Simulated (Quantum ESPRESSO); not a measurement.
# TePdSe (P3m1) in Quantum ESPRESSO: single point with PBEsol

Aim: the single point of TePdSe with PBEsol.

Program: Quantum ESPRESSO 7.5. These are calculated values, not measurements. Logs are shortened: lines on timing, memory, paths and dates and some standing lists are left out, and cuts for length are marked.

## Step 1: The structure

Symmetry: P3m1, No. 156, trigonal system. Conventional cell: a = 3.927 Å, b = 3.927 Å, c = 5.029 Å, α = 90.00°, β = 90.00°, γ = 120.00°. Te (site symmetry 3m) is surrounded by 3 Pd at 2.66 Å. Pd (site symmetry 3m) is surrounded by 3 Se at 2.60 Å and 3 Te at 2.66 Å. Se (site symmetry 3m) is surrounded by 3 Pd at 2.60 Å.

The cell comes from a database or a generator and needn't be the stable form of this composition.

## Step 2: Single point, PBEsol

run.py

```python
import numpy as np
from ase.calculators.espresso import Espresso, EspressoProfile
from ase.io import read

atoms = read('POSCAR')

input_data = {
    'control': {'calculation': 'scf', 'prefix': 'pwscf', 'outdir': './tmp', 'tprnfor': True, 'tstress': True, 'disk_io': 'nowf'},
    'system': {'ecutwfc': 45.0, 'ecutrho': 360.0, 'nbnd': 21, 'occupations': 'smearing', 'smearing': 'fd', 'degauss': 0.00367493},
    'electrons': {'conv_thr': 6e-10, 'electron_maxstep': 120, 'mixing_beta': 0.5},
}
pseudopotentials = {'Se': 'se_pbesol_v1.uspp.F.UPF', 'Pd': 'pd_pbesol_v1.4.uspp.F.UPF', 'Te': 'te_pbesol_v1.uspp.F.UPF'}
profile = EspressoProfile(command='mpirun -n 2 pw.x -nk 2', pseudo_dir='pseudo')
dft = Espresso(profile=profile, input_data=input_data, pseudopotentials=pseudopotentials, kpts=(8, 8, 5), koffset=(0, 0, 0))
atoms.calc = dft

print(f'energy {atoms.get_potential_energy():.8f} eV')
print('forces (eV/A)')
print(np.round(atoms.get_forces(), 6))
print('stress (eV/A^3, Voigt)')
print(np.round(atoms.get_stress(), 8))
print(f'Fermi level {dft.get_fermi_level():.4f} eV')
```

POSCAR

```
TePdSe
1.0
    3.9274424298      0.0000000000      0.0000000000
   -1.9637212149      3.4012649161      0.0000000000
    0.0000000000      0.0000000000      5.0288942500
Te Pd Se
1 1 1
Direct
    0.0000000000      0.0000000000      0.7305487900
    0.3333333333      0.6666666667      0.0089106300
    0.6666666667      0.3333333333      0.2605405800
```

Potentials or basis: GBRV 1.5 PBEsol.

Run with:

```
$ OMP_NUM_THREADS=1 python run.py
```

Standard output:

```text
energy -3652.44540162 eV
forces (eV/A)
[[ 0.        0.       -0.167747]
 [ 0.       -0.        0.258536]
 [ 0.        0.       -0.090789]]
stress (eV/A^3, Voigt)
[ 0.01354466  0.01354466  0.01732013 -0.         -0.         -0.        ]
Fermi level 9.8014 eV
```

espresso.pwi:

```text
&CONTROL
   calculation      = 'scf'
   tstress          = .true.
   tprnfor          = .true.
   outdir           = './tmp'
   prefix           = 'pwscf'
   disk_io          = 'nowf'
   pseudo_dir       = 'pseudo'
/
&SYSTEM
   nbnd             = 21
   ecutwfc          = 45.0
   ecutrho          = 360.0
   occupations      = 'smearing'
   degauss          = 0.00367493
   smearing         = 'fd'
   ntyp             = 3
   nat              = 3
   ibrav            = 0
/
&ELECTRONS
   electron_maxstep = 120
   conv_thr         = 6e-10
   mixing_beta      = 0.5
/
&IONS
/
&CELL
/
&FCP
/
&RISM
/
ATOMIC_SPECIES
Te 127.6 te_pbesol_v1.uspp.F.UPF
Pd 106.42 pd_pbesol_v1.4.uspp.F.UPF
Se 78.971 se_pbesol_v1.uspp.F.UPF

K_POINTS automatic
8 8 5  0 0 0

CELL_PARAMETERS angstrom
3.92744242980000 0.00000000000000 0.00000000000000
-1.96372121490000 3.40126491610000 0.00000000000000
0.00000000000000 0.00000000000000 5.02889425000000

ATOMIC_POSITIONS angstrom
Te 0.0000000000 0.0000000000 3.6738526094  
Pd -0.0000000002 2.2675099442 0.0448106160  
Se 1.9637212151 1.1337549719 1.3102310247
```

espresso.pwo:

```text
This program is part of the open-source Quantum ESPRESSO suite
     for quantum simulation of materials; please cite
         "P. Giannozzi et al., J. Phys.:Condens. Matter 21 395502 (2009);
         "P. Giannozzi et al., J. Phys.:Condens. Matter 29 465901 (2017);
         "P. Giannozzi et al., J. Chem. Phys. 152 154105 (2020);
     in publications or presentations arising from this work. More details at

Warning: card &CELL ignored
Warning: card &FCP ignored
Warning: card &RISM ignored

     Message from routine setup:
     using ibrav=0 with symmetry is DISCOURAGED, use correct ibrav instead

     K-points division:     npool     =       2
     Subspace diagonalization in iterative solution of the eigenvalue problem:
     a serial algorithm will be used

     G-vector sticks info
     --------------------
     sticks:   dense  smooth     PW     G-vecs:    dense   smooth      PW
     Sum        1369     673    199                52353    18533    2957

     Using Slab Decomposition

     bravais-lattice index     =            0
     lattice parameter (alat)  =       7.4218  a.u.
     unit-cell volume          =     453.3351 (a.u.)^3
     number of atoms/cell      =            3
     number of atomic types    =            3
     number of electrons       =        28.00
     number of Kohn-Sham states=           21
     kinetic-energy cutoff     =      45.0000  Ry
     charge density cutoff     =     360.0000  Ry
     scf convergence threshold =      6.0E-10
     mixing beta               =       0.5000
     number of iterations used =            8  plain     mixing
     Exchange-correlation= SLA  PW   PSX  PSC
                           (   1   4  10   8   0   0   0)

     celldm(1)=   7.421791  celldm(2)=   0.000000  celldm(3)=   0.000000
     celldm(4)=   0.000000  celldm(5)=   0.000000  celldm(6)=   0.000000

     crystal axes: (cart. coord. in units of alat)
               a(1) = (   1.000000   0.000000   0.000000 )
               a(2) = (  -0.500000   0.866025   0.000000 )
               a(3) = (   0.000000   0.000000   1.280450 )

     reciprocal axes: (cart. coord. in units 2 pi/alat)
               b(1) = (  1.000000  0.577350 -0.000000 )
               b(2) = (  0.000000  1.154701  0.000000 )
               b(3) = (  0.000000 -0.000000  0.780975 )

     PseudoPot. # 1 for Te read from file:
     te_pbesol_v1.uspp.F.UPF
     Pseudo is Ultrasoft + core correction, Zval =  6.0
     Generated by new atomic code, or converted to UPF format
     Using radial grid of  891 points,  5 beta functions with:
                l(1) =   0
                l(2) =   0
                l(3) =   1
                l(4) =   1
                l(5) =   2
     Q(r) pseudized with  6 coefficients,  rinner =    1.800   1.800   1.800
                                                       1.800   1.800

     PseudoPot. # 2 for Pd read from file:
     pd_pbesol_v1.4.uspp.F.UPF
     Pseudo is Ultrasoft + core correction, Zval = 16.0
     Generated by new atomic code, or converted to UPF format
     Using radial grid of  887 points,  6 beta functions with:
                l(1) =   0
                l(2) =   0
                l(3) =   1
                l(4) =   1
                l(5) =   2
                l(6) =   2
     Q(r) pseudized with  8 coefficients,  rinner =    1.130   1.130   1.130
                                                       1.130   1.130

     PseudoPot. # 3 for Se read from file:
     se_pbesol_v1.uspp.F.UPF
     Pseudo is Ultrasoft + core correction, Zval =  6.0
     Generated by new atomic code, or converted to UPF format
     Using radial grid of  877 points,  6 beta functions with:
                l(1) =   0
                l(2) =   0
                l(3) =   1
                l(4) =   1
                l(5) =   2
                l(6) =   2
     Q(r) pseudized with  8 coefficients,  rinner =    1.300   1.300   1.300
                                                       1.300   1.300

     atomic species   valence    mass     pseudopotential
     Te                6.00   127.60000     Te( 1.00)
     Pd               16.00   106.42000     Pd( 1.00)
     Se                6.00    78.97100     Se( 1.00)

      6 Sym. Ops. (no inversion) found

   Cartesian axes

     site n.     atom                  positions (alat units)
         1        Te     tau(   1) = (   0.0000000   0.0000000   0.9354313  )
         2        Pd     tau(   2) = (  -0.0000000   0.5773503   0.0114096  )
         3        Se     tau(   3) = (   0.5000000   0.2886751   0.3336092  )

     number of k points=    40  Fermi-Dirac smearing, width (Ry)=  0.0037
                       cart. coord. in units 2pi/alat
        k(    1) = (   0.0000000   0.0000000   0.0000000), wk =   0.0062500
        k(    2) = (   0.0000000   0.0000000   0.1561951), wk =   0.0125000
        k(    3) = (   0.0000000   0.0000000   0.3123901), wk =   0.0125000
        k(    4) = (   0.0000000   0.1443376   0.0000000), wk =   0.0375000
        k(    5) = (   0.0000000   0.1443376   0.1561951), wk =   0.0375000
        k(    6) = (   0.0000000   0.1443376   0.3123901), wk =   0.0375000
[... 32 lines left out ...]
        k(   39) = (  -0.1250000  -0.5051815   0.1561951), wk =   0.0750000
        k(   40) = (  -0.1250000  -0.5051815   0.3123901), wk =   0.0750000

     Dense  grid:    52353 G-vectors     FFT dimensions: (  45,  45,  60)

     Smooth grid:    18533 G-vectors     FFT dimensions: (  32,  32,  45)

     Initial potential from superposition of free atoms

     starting charge      27.4997, renormalised to      28.0000

     negative rho (up, down):  7.524E-02 0.000E+00
     Starting wfcs are   20 randomized atomic wfcs +    1 random wfcs

     Self-consistent Calculation

     iteration #  1     ecut=    45.00 Ry     beta= 0.50
     Davidson diagonalization with overlap
     ethr =  1.00E-02,  avg # of iterations =  4.7

     negative rho (up, down):  7.399E-02 0.000E+00

     total energy              =    -266.51877115 Ry
     estimated scf accuracy    <       3.53239626 Ry

     iteration #  2     ecut=    45.00 Ry     beta= 0.50
     Davidson diagonalization with overlap
     ethr =  1.00E-02,  avg # of iterations =  2.0

     negative rho (up, down):  7.647E-02 0.000E+00

     total energy              =    -268.01860651 Ry
     estimated scf accuracy    <       5.51818953 Ry

     iteration #  3     ecut=    45.00 Ry     beta= 0.50
     Davidson diagonalization with overlap
     ethr =  1.00E-02,  avg # of iterations =  2.0

     negative rho (up, down):  7.707E-02 0.000E+00

     total energy              =    -268.39321417 Ry
     estimated scf accuracy    <       0.43829773 Ry

     iteration #  4     ecut=    45.00 Ry     beta= 0.50
     Davidson diagonalization with overlap
     ethr =  1.57E-03,  avg # of iterations =  1.4
[... 55 lines left out ...]
     negative rho (up, down):  7.786E-02 0.000E+00

     total energy              =    -268.44980906 Ry
     estimated scf accuracy    <       0.00000012 Ry

     iteration # 11     ecut=    45.00 Ry     beta= 0.50
     Davidson diagonalization with overlap
     ethr =  4.31E-10,  avg # of iterations =  1.9

     negative rho (up, down):  7.786E-02 0.000E+00

     total energy              =    -268.44980907 Ry
     estimated scf accuracy    <       0.00000002 Ry

     iteration # 12     ecut=    45.00 Ry     beta= 0.50
     Davidson diagonalization with overlap
     ethr =  7.54E-11,  avg # of iterations =  3.4

     negative rho (up, down):  7.786E-02 0.000E+00

     End of self-consistent calculation

          k = 0.0000 0.0000 0.0000 (  2259 PWs)   bands (ev):

   -41.0813 -41.0813 -41.0180  -4.4875  -1.3036   3.6799   4.6748   4.6748
     6.4817   6.4817   7.5911   9.4430   9.4430  10.7037  10.7037  11.2661
    13.0460  14.9595  16.8425  16.8425  20.2562

          k = 0.0000 0.0000 0.1562 (  2300 PWs)   bands (ev):

   -41.0814 -41.0814 -41.0180  -4.3246  -1.7434   4.2896   4.7069   4.7069
     6.4679   6.4679   7.5897   9.1475   9.1475  10.3358  11.1117  11.1117
    13.5405  15.6220  16.5497  16.5497  19.3308

          k = 0.0000 0.0000 0.3124 (  2312 PWs)   bands (ev):

   -41.0814 -41.0814 -41.0181  -3.9325  -2.4992   4.7606   4.7606   5.4324
     6.4493   6.4493   7.5493   8.8077   8.8077   8.9848  11.6782  11.6782
    14.5850  16.1133  16.1134  16.3473  18.2400

          k = 0.0000 0.1443 0.0000 (  2297 PWs)   bands (ev):

   -41.0821 -41.0815 -41.0179  -4.3539  -1.3507   3.8662   4.7560   4.7785
     6.3399   6.4183   7.4646   8.4995   8.9796   9.9520  11.0585  11.5755
    13.8950  15.7566  16.4420  17.2561  18.9104

          k = 0.0000 0.1443 0.1562 (  2289 PWs)   bands (ev):

   -41.0821 -41.0815 -41.0179  -4.2015  -1.7236   4.1519   4.7369   5.0453
     6.2401   6.4275   7.4279   8.2389   9.3774  10.4712  10.6190  10.8635
    14.2712  15.3761  16.9739  17.6117  17.7998
[... 165 lines left out ...]
   -41.0840 -41.0820 -41.0176  -3.8584  -1.7392   4.2634   5.0593   5.3468
     5.9550   6.1922   7.3022   7.6460   7.9477   8.1179  11.7209  11.7741
    15.1491  15.6728  16.8458  17.1173  18.5779

          k = 0.0000-0.2887 0.3124 (  2304 PWs)   bands (ev):

   -41.0840 -41.0820 -41.0176  -3.5914  -2.1557   4.1516   5.0023   5.2386
     6.1449   6.2235   7.1225   8.1497   8.4632   8.5354  10.9915  11.0154
    14.9848  15.6020  17.4645  17.7752  18.5879

          k = 0.0000-0.4330 0.1562 (  2309 PWs)   bands (ev):

   -41.0859 -41.0825 -41.0173  -3.4606  -1.7454   4.2179   5.1890   5.2291
     5.9109   6.3021   6.6847   7.2974   7.5125   7.5487  11.5544  11.5656
    14.6215  14.9004  17.5554  18.2454  18.7174

          k = 0.0000-0.4330 0.3124 (  2312 PWs)   bands (ev):

   -41.0859 -41.0825 -41.0173  -3.3399  -1.8372   3.9209   4.5081   5.0242
     6.1759   6.4339   6.8760   7.1829   8.0432   8.7093  10.5346  11.3422
    14.5660  15.4030  17.5990  18.8969  19.1432

          k =-0.1250-0.3608 0.1562 (  2309 PWs)   bands (ev):

   -41.0850 -41.0826 -41.0174  -3.5982  -1.7114   4.3662   4.9462   5.3501
     5.7857   6.0129   6.9672   7.1438   7.7877   8.4374  10.7695  11.7417
    15.4357  15.7141  16.5077  17.8754  18.4997

          k =-0.1250-0.3608 0.3124 (  2309 PWs)   bands (ev):

   -41.0850 -41.0826 -41.0174  -3.4206  -1.9312   4.0857   4.5205   5.3713
     5.9104   6.2928   7.0167   7.4632   8.0011   8.8037  10.1399  11.7388
    15.2321  15.9143  17.3952  17.9673  18.8590

          k =-0.1250-0.5052 0.1562 (  2316 PWs)   bands (ev):

   -41.0862 -41.0831 -41.0172  -3.3036  -1.6852   4.0331   4.8540   5.5091
     5.7256   6.1623   6.7816   6.9173   7.3612   8.3390  10.4294  11.3878
    14.9670  15.3334  17.0122  18.8198  19.3225

          k =-0.1250-0.5052 0.3124 (  2315 PWs)   bands (ev):

   -41.0862 -41.0831 -41.0172  -3.2445  -1.6647   3.7758   4.3694   5.2234
     5.9941   6.3550   6.7720   6.9305   7.6231   8.4694  10.5005  11.8678
    14.9901  15.6838  17.6269  18.8579  18.9757

     the Fermi energy is     9.8014 ev

!    total energy              =    -268.44980907 Ry
     estimated scf accuracy    <          2.4E-10 Ry
     smearing contrib. (-TS)   =      -0.00093511 Ry
     internal energy E=F+TS    =    -268.44887396 Ry

     The total energy is F=E-TS. E is the sum of the following terms:
     one-electron contribution =    -116.32349426 Ry
     hartree contribution      =      73.50883947 Ry
     xc contribution           =     -74.86568503 Ry
     ewald contribution        =    -150.76853414 Ry

     convergence has been achieved in  12 iterations

     negative rho (up, down):  7.786E-02 0.000E+00

     Forces acting on atoms (cartesian axes, Ry/au):

     atom    1 type  1   force =     0.00000000    0.00000000   -0.00652433
     atom    2 type  2   force =     0.00000000   -0.00000000    0.01005545
     atom    3 type  3   force =     0.00000000    0.00000000   -0.00353112

     Total force =     0.012496     Total SCF correction =     0.000013

     Computing stress (Cartesian axis) and pressure

     negative rho (up, down):  7.786E-02 0.000E+00
          total   stress  (Ry/bohr**3)                   (kbar)     P=      -23.72
  -0.00014752   0.00000000   0.00000000          -21.70        0.00        0.00
   0.00000000  -0.00014752   0.00000000            0.00      -21.70        0.00
   0.00000000  -0.00000000  -0.00018864            0.00       -0.00      -27.75

=------------------------------------------------------------------------------=
   JOB DONE.
=------------------------------------------------------------------------------=
```

Run time: 22 s. Hardware: 2 MPI ranks of Arm Neoverse V2, shared host; peak memory 0.32 GiB.

Results:

- Free energy: -3652.4457 eV
- Pressure: -2.4 GPa
- Largest force: 0.259 eV/Å
- Band gap on the k mesh: none (metal or under the smearing width)

Forces on the atoms (eV/Å):
```
Te   0.000  0.000 -0.168
Pd   0.000  0.000  0.259
Se   0.000  0.000 -0.091
```
